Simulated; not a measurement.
# ScCu: response to a displaced atom

Aim: deform ScCu (atom 2 (Cu) moved by (0.046, 0.046, 0.046) Å) and compute stress, forces and field gradients with LAPW, PAW and all-electron datasets made for the crystal.

Method: DFT PBE, scalar-relativistic.

1 further run of the same task is left out (it didn't finish).

## 1. The system as given

Symmetry: Pm-3m, No. 221, cubic system. The conventional cell has a = 3.256 Å, b = 3.256 Å, c = 3.256 Å, α = 90.00°, β = 90.00°, γ = 90.00°. Sc (site symmetry m-3m) has 8 Cu at 2.82 Å as nearest neighbours. Cu (site symmetry m-3m) is surrounded by 8 Sc at 2.82 Å.

As a file:

```
CELL_PARAMETERS angstrom
3.25600 0.00000 0.00000
0.00000 3.25600 0.00000
0.00000 0.00000 3.25600
ATOMIC_POSITIONS crystal
Sc 0.50000 0.50000 0.50000
Cu 0.00000 0.00000 0.00000
```

Atoms are numbered in the order of the input: Sc1, Cu2.

## 2. After the deformation

Space group Pm-3m before, R3m after.

## 3. All-electron LAPW

input.yaml reads:

```yaml
crystal:
  lattice:
    - [3.256, 0.0, 0.0]
    - [0.0, 3.256, 0.0]
    - [0.0, 0.0, 3.256]
  atoms:
    - { symbol: Sc, position: [0.5, 0.5, 0.5] }
    - { symbol: Cu, position: [0.0141855037, 0.0141855037, 0.0141855037] }
kpoints:
  mp_grid: { grid: [13, 13, 13] }
scf:
  occupations: { method: fermi_dirac, width: 0.05 }
hamiltonian:
  xc: pbe
  pseudopotentials: { kind: all_electron, lapw: { basis_error: 0.001 } }
output:
  forces: true
  stress: true
  eigenvalues: true
```

Output (excerpt; [...] marks lines left out):

```text
LAPW: plane waves up to 8.000 Å⁻¹, error target 1.0e-3 eV per atom; small_component_spin mean_spin; Sc in spheres of 1.355 Å, 11 of its electrons in bands, Dirac shells []; Cu in spheres of 1.385 Å, 19 of its electrons in bands, Dirac shells []
[...]
Pseudopotentials: kind: all_electron
Pseudopotential: Sc, LAPW, valence charge 11, Koelling and Harmon's equation, gaussian nucleus
Pseudopotential: Cu, LAPW, valence charge 19, Koelling and Harmon's equation, gaussian nucleus
Functional definition: PBE
[...]
Crystal: 2 atoms, lattice volume = 34.519 Å³
Basis set: ecut = 243.8175546248116 eV, 305 PW (Γ), exchange–correlation at level 2
Bands: 19, of which v1, the nominal top of the filled ones, is band 15 counted from 1 (14 counted from 0)
Symmetry: 6 space group operations
Space group: R3m (ITA 160), of the structure as read, at distance tolerance 3.3e-5 Å
k-points: 231 of 2197 (time reversal used)
[...]
SCF iter   1: F=—  HF=-65832.824224 eV  |F-HF|=—  |Δ(HF+E_count)|=         —  Δρ=7.56e-2  dr2=3.10e0  ethr=1.03e-2  ⟨swp⟩=2.0  Hψ=30494  notcnv=0
[...]
SCF iter  11: F=-65830.408532 eV  HF=-65830.408532 eV  |F-HF|=1.40e-8  |Δ(HF+E_count)|=   1.47e-7  Δρ=1.78e-6  dr2=2.08e-9  ethr=5.16e-10  ⟨swp⟩=2.0  Hψ=13061  notcnv=0
[...]
SCF converged after 11 iterations
Free energy (F): -65830.408532 eV
[...]
E sigma→0 (E₀):  -65830.402234 eV
Entropy (-TS):   -0.012596 eV (-6.298 meV/atom)
Fermi energy:    12.782451 eV
[...]
--- Forces (eV/Å), atoms counted from 1 ---
  atom   1  Sc     0.15466307     0.15466307     0.15466307
  atom   2  Cu    -0.15465975    -0.15465975    -0.15465975
[...]
--- Stress (GPa, compression-positive) ---
        0.425238       0.106072       0.106072
        0.106072       0.425238       0.106072
        0.106072       0.106072       0.425238
  P = ⅓ Tr σ = 0.4252 GPa (4.252 kbar)
--- Band table (eV; the first three rows and the last of 231) ---
  k-point 0: bands = ["-100.1753", "-57.5354", "-57.5326", "-57.5326", "-36.9029", "-15.4167", "-15.4162", "-15.4162", "5.7126", "8.9940", "8.9940", "9.8435", "9.8507", "9.8507", "13.3315", "13.3315", "15.9563", "15.9563", "15.9592"]
[...]
```

Wall time 74 s (1 thread, shared host).

Read from it: pressure 0.43 GPa; no gap; largest force 0.268 eV/Å.

## 4. Frozen-core PAW

input.yaml: that of step 3 with these lines changed.

```diff
@@ -14,3 +14,3 @@
   xc: pbe
-  pseudopotentials: { kind: all_electron, lapw: { basis_error: 0.001 } }
+  pseudopotentials: { kind: paw }
 output:
@@ -19 +19,2 @@
   eigenvalues: true
+  efg: { contact_densities: true }
```

Output (excerpt; [...] marks lines left out):

```text
[...]
Pseudopotentials: kind: paw
Pseudopotential: Sc, paw, valence charge 11, recommended cutoff 420 eV (normal)
Pseudopotential: Cu, paw, valence charge 19, recommended cutoff 420 eV (normal)
[... 1 set-up line as earlier in the session ...]
[...]
Crystal: 2 atoms, lattice volume = 34.519 Å³
Basis set: ecut = 420 eV, 691 PW (Γ), exchange–correlation on 48×48×48 points (8 copies of the dense FFT grid, shifted against one another)
Bands: 19, of which v1, the nominal top of the filled ones, is band 15 counted from 1 (14 counted from 0)
[... 2 set-up lines as earlier in the session ...]
k-points: 231 of 2197 (time reversal used)
[...]
SCF iter   1: F=—  HF=-8761.547249 eV  |F-HF|=—  |Δ(HF+E_count)|=         —  Δρ=2.46e-3  dr2=2.28e-3  ethr=1.77e-3  ⟨swp⟩=3.1  Hψ=16763  notcnv=0
[...]
  atom   1  Sc     0.15442595     0.15442595     0.15442595
  atom   2  Cu    -0.15438629    -0.15438629    -0.15438629
[...]
--- Stress (GPa, compression-positive) ---
        0.422387       0.106150       0.106150
        0.106150       0.422387       0.106150
        0.106150       0.106150       0.422387
  P = ⅓ Tr σ = 0.4224 GPa (4.224 kbar)
--- PAW observables at the nuclei: V_zz in 10²¹ V/m², potentials from the cell's mean, atoms counted from 1 ---
  atom   1  Sc V_zz =    -0.014410   η = 0.0000   by run symmetry: allowed
            electrostatic potential = -2371.377372 V   contact ρ = 48561.314123 e/Å³
  atom   2  Cu V_zz =    +0.064307   η = 0.0000   by run symmetry: allowed
            electrostatic potential = -3757.609408 V   contact ρ = 147576.802883 e/Å³
--- Band table (eV; the first three rows and the last of 231) ---
  k-point 0: bands = ["-100.3425", "-57.6994", "-57.6965", "-57.6965", "-37.0640", "-15.5788", "-15.5783", "-15.5783", "5.5490", "8.8305", "8.8305", "9.6789", "9.6863", "9.6863", "13.1687", "13.1687", "15.7930", "15.7930", "15.7959"]
[...]
```

Wall time 13 s (1 thread, shared host).

Result: pressure 0.42 GPa; no gap; largest force 0.267 eV/Å; Vzz Sc1 -0.01 (η = 0.00), Cu2 0.06 (η = 0.00) (10²¹ V/m²).

## 5. All-electron PAW on datasets made for the crystal

input.yaml: that of step 4 with these lines changed.

```diff
@@ -14,3 +14,3 @@
   xc: pbe
-  pseudopotentials: { kind: paw }
+  pseudopotentials: { kind: all_electron, datasets: crystal }
 output:
```

Output (excerpt; [...] marks lines left out):

```text
[...]
band count auto-derived: 17 (N_el = 22.0; filled up to band 11; 15 by the electrons, moments and atoms)
[...]
[... 1 set-up line as earlier in the session ...]
Pseudopotential: Sc, paw, valence charge 11, recommended cutoff 240 eV (normal), Koelling and Harmon's equation, gaussian nucleus
Pseudopotential: Cu, paw, valence charge 19, recommended cutoff 240 eV (normal), Koelling and Harmon's equation, gaussian nucleus
[... 1 set-up line as earlier in the session ...]
[...]
Crystal: 2 atoms, lattice volume = 34.519 Å³
Basis set: ecut = 240 eV, 257 PW (Γ), exchange–correlation on 36×36×36 points (8 copies of the dense FFT grid, shifted against one another)
Bands: 17, of which v1, the nominal top of the filled ones, is band 11 counted from 1 (10 counted from 0)
[... 2 set-up lines as earlier in the session ...]
k-points: 231 of 2197 (time reversal used)
[...]
  atom   2  Cu    -0.15470712    -0.15470712    -0.15470712
[...]
--- Stress (GPa, compression-positive) ---
        0.426371       0.106160       0.106160
        0.106160       0.426371       0.106160
        0.106160       0.106160       0.426371
  P = ⅓ Tr σ = 0.4264 GPa (4.264 kbar)
  It holds what live shells' own plane waves past their cutoff add
--- PAW observables at the nuclei: V_zz in 10²¹ V/m², potentials from the cell's mean, atoms counted from 1 ---
  atom   1  Sc V_zz =    -0.013897   η = 0.0000   by run symmetry: allowed
            electrostatic potential = -2371.314252 V   contact ρ = 48607.117361 e/Å³
  atom   2  Cu V_zz =    +0.065044   η = 0.0000   by run symmetry: allowed
            electrostatic potential = -3757.506433 V   contact ρ = 147648.573957 e/Å³
--- Band table (eV; the first three rows and the last of 231) ---
  k-point 0: bands = ["-36.9028", "-15.4166", "-15.4161", "-15.4161", "5.7127", "8.9939", "8.9939", "9.8435", "9.8507", "9.8507", "13.3315", "13.3315", "15.9562", "15.9562", "15.9591"]
[...]
```

Run time: 54 s. Hardware: 1 thread, shared host.

Read from it: pressure 0.43 GPa; no gap; largest force 0.268 eV/Å; Vzz Sc1 -0.01 (η = 0.00), Cu2 0.07 (η = 0.00) (10²¹ V/m²).

## 6. Stress and forces compared

Stress (GPa, compression positive):

| method | xx | yy | zz | yz | xz | xy |
| --- | --- | --- | --- | --- | --- | --- |
| LAPW | 0.43 | 0.43 | 0.43 | 0.11 | 0.11 | 0.11 |
| PAW | 0.42 | 0.42 | 0.42 | 0.11 | 0.11 | 0.11 |
| crystal datasets | 0.43 | 0.43 | 0.43 | 0.11 | 0.11 | 0.11 |

Forces (eV/Å):

| atom | LAPW x | LAPW y | LAPW z | PAW x | PAW y | PAW z | crystal datasets x | crystal datasets y | crystal datasets z |
| --- | --- | --- | --- | --- | --- | --- | --- | --- | --- |
| Sc1 | 0.155 | 0.155 | 0.155 | 0.154 | 0.154 | 0.154 | 0.155 | 0.155 | 0.155 |
| Cu2 | -0.155 | -0.155 | -0.155 | -0.154 | -0.154 | -0.154 | -0.155 | -0.155 | -0.155 |

| method | pressure (GPa) | largest force (eV/Å) | Vzz Sc1 (10²¹ V/m²) | Vzz Cu2 (10²¹ V/m²) | SCF cycles, all passes | time |
| --- | --- | --- | --- | --- | --- | --- |
| LAPW | 0.43 | 0.268 | – | – | 11 | 74 s |
| PAW | 0.42 | 0.267 | -0.01 | 0.06 | 6 | 13 s |
| crystal datasets | 0.43 | 0.268 | -0.01 | 0.07 | 13 | 54 s |

## 7. Results

| quantity | value |
| --- | --- |
| pressure | LAPW 0.43, PAW 0.42, crystal datasets 0.43 GPa |
| largest shear or deviatoric stress (LAPW) | 0.11 GPa |
| force on Cu2 along the move | -0.268 eV/Å |

What this shows: The force on Cu2 points against the move, a stiffness of 3.35 eV/Å² with all periodic images moving together. No run of the undeformed cell stands beside it, so the pressure holds what the given cell had before the change. PAW: stress within 0.01 GPa of LAPW, forces within 1 meV/Å. Crystal datasets: stress within 0.01 GPa of LAPW, forces within 1 meV/Å.
